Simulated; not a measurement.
**K2PtCl4: normal modes**

Aim: for K2PtCl4, relax the cell and get the zone-centre phonons.

Computed with an electronic-structure code (DFT PBE, scalar-relativistic, plane waves, PAW, unless a step's input says otherwise).

### Step 1. The system as given

Symmetry: P4/mmm, No. 123, tetragonal system. Conventional cell: a = 7.024 Å, b = 7.024 Å, c = 4.147 Å, α = 90.00°, β = 90.00°, γ = 90.00°. K (site symmetry mmm) has 8 Cl at 3.24 Å as nearest neighbours. Pt (site symmetry 4/mmm) is surrounded by 4 Cl at 2.31 Å. Cl (site symmetry m2m) has 1 Pt at 2.31 Å and 4 K at 3.24 Å as nearest neighbours.

As a file:

```
K Pt Cl
1.0
     7.02400    0.00000    0.00000
     0.00000    7.02400    0.00000
     0.00000    0.00000    4.14700
K Pt Cl
2 1 4
Cartesian
  0.0000 3.5120 2.0735
  3.5120 0.0000 2.0735
  0.0000 0.0000 0.0000
  1.6317 1.6317 0.0000
  5.3923 1.6317 0.0000
  5.3923 5.3923 0.0000
  1.6317 5.3923 0.0000
```

Source of the structure: the Crystallography Open Database.

### Step 2. Quick check of gap, pressure and forces

Input file input.yaml:

```yaml
crystal:
  lattice:
    - [7.024, 0.0, 0.0]
    - [0.0, 7.024, 0.0]
    - [0.0, 0.0, 4.147]
  atoms:
    - { symbol: K, position: [0.0, 0.5, 0.5] }
    - { symbol: K, position: [0.5, 0.0, 0.5] }
    - { symbol: Pt, position: [0.0, 0.0, 0.0] }
    - { symbol: Cl, position: [0.2323, 0.2323, 0.0] }
    - { symbol: Cl, position: [0.7677, 0.2323, 0.0] }
    - { symbol: Cl, position: [0.7677, 0.7677, 0.0] }
    - { symbol: Cl, position: [0.2323, 0.7677, 0.0] }
basis:
  ecutwfc: 420
kpoints:
  mp_grid: { grid: [4, 4, 4] }
hamiltonian:
  xc: pbe
scf:
  occupations: { method: gaussian, width: 0.1 }
output:
  forces: true
  stress: true
  eigenvalues: true
```

Run with:

```console
dft run input.yaml --threads 2 --pin off --max-ram 5120MiB --backend cpu --events-out ev --progress --plain --runs-dir out
```

The log of the run, cut to the lines that bear on the results:

```text
[...]
SCF converged after 6 iterations
Free energy (F): -19926.039260 eV
[...]
E sigma→0 (E₀):  -19926.039260 eV
Fermi energy:    4.231214 eV
[...]
--- Forces (eV/Å), atoms counted from 1 ---
  atom   1  K      0.00000000     0.00000000     0.00000000
  atom   2  K      0.00000000     0.00000000     0.00000000
  atom   3  Pt    -0.00000000    -0.00000000     0.00000000
  atom   4  Cl     0.14967143     0.14967143     0.00000000
  atom   5  Cl    -0.14967143     0.14967143     0.00000000
  atom   6  Cl    -0.14967143    -0.14967143     0.00000000
  atom   7  Cl     0.14967143    -0.14967143     0.00000000
[...]
--- Stress (GPa, compression-positive) ---
        1.439804       0.000000       0.000000
        0.000000       1.439804       0.000000
        0.000000       0.000000       0.902577
  P = ⅓ Tr σ = 1.2607 GPa (12.607 kbar)
--- Band table (eV; the first three rows and the last of 18) ---
[...]
```

It took 2.4 s on 2 threads of Intel Xeon 6975P-C (Granite Rapids), shared host; peak memory 0.53 GiB.

From the probe: pressure 1.3 GPa, largest force 0.21 eV/Å, gap on this mesh 1.86 eV. The gap decides the next run's mesh: 4×4×8 points and a smearing of 0.02 eV.

(Part 1 of 3 ends here.)
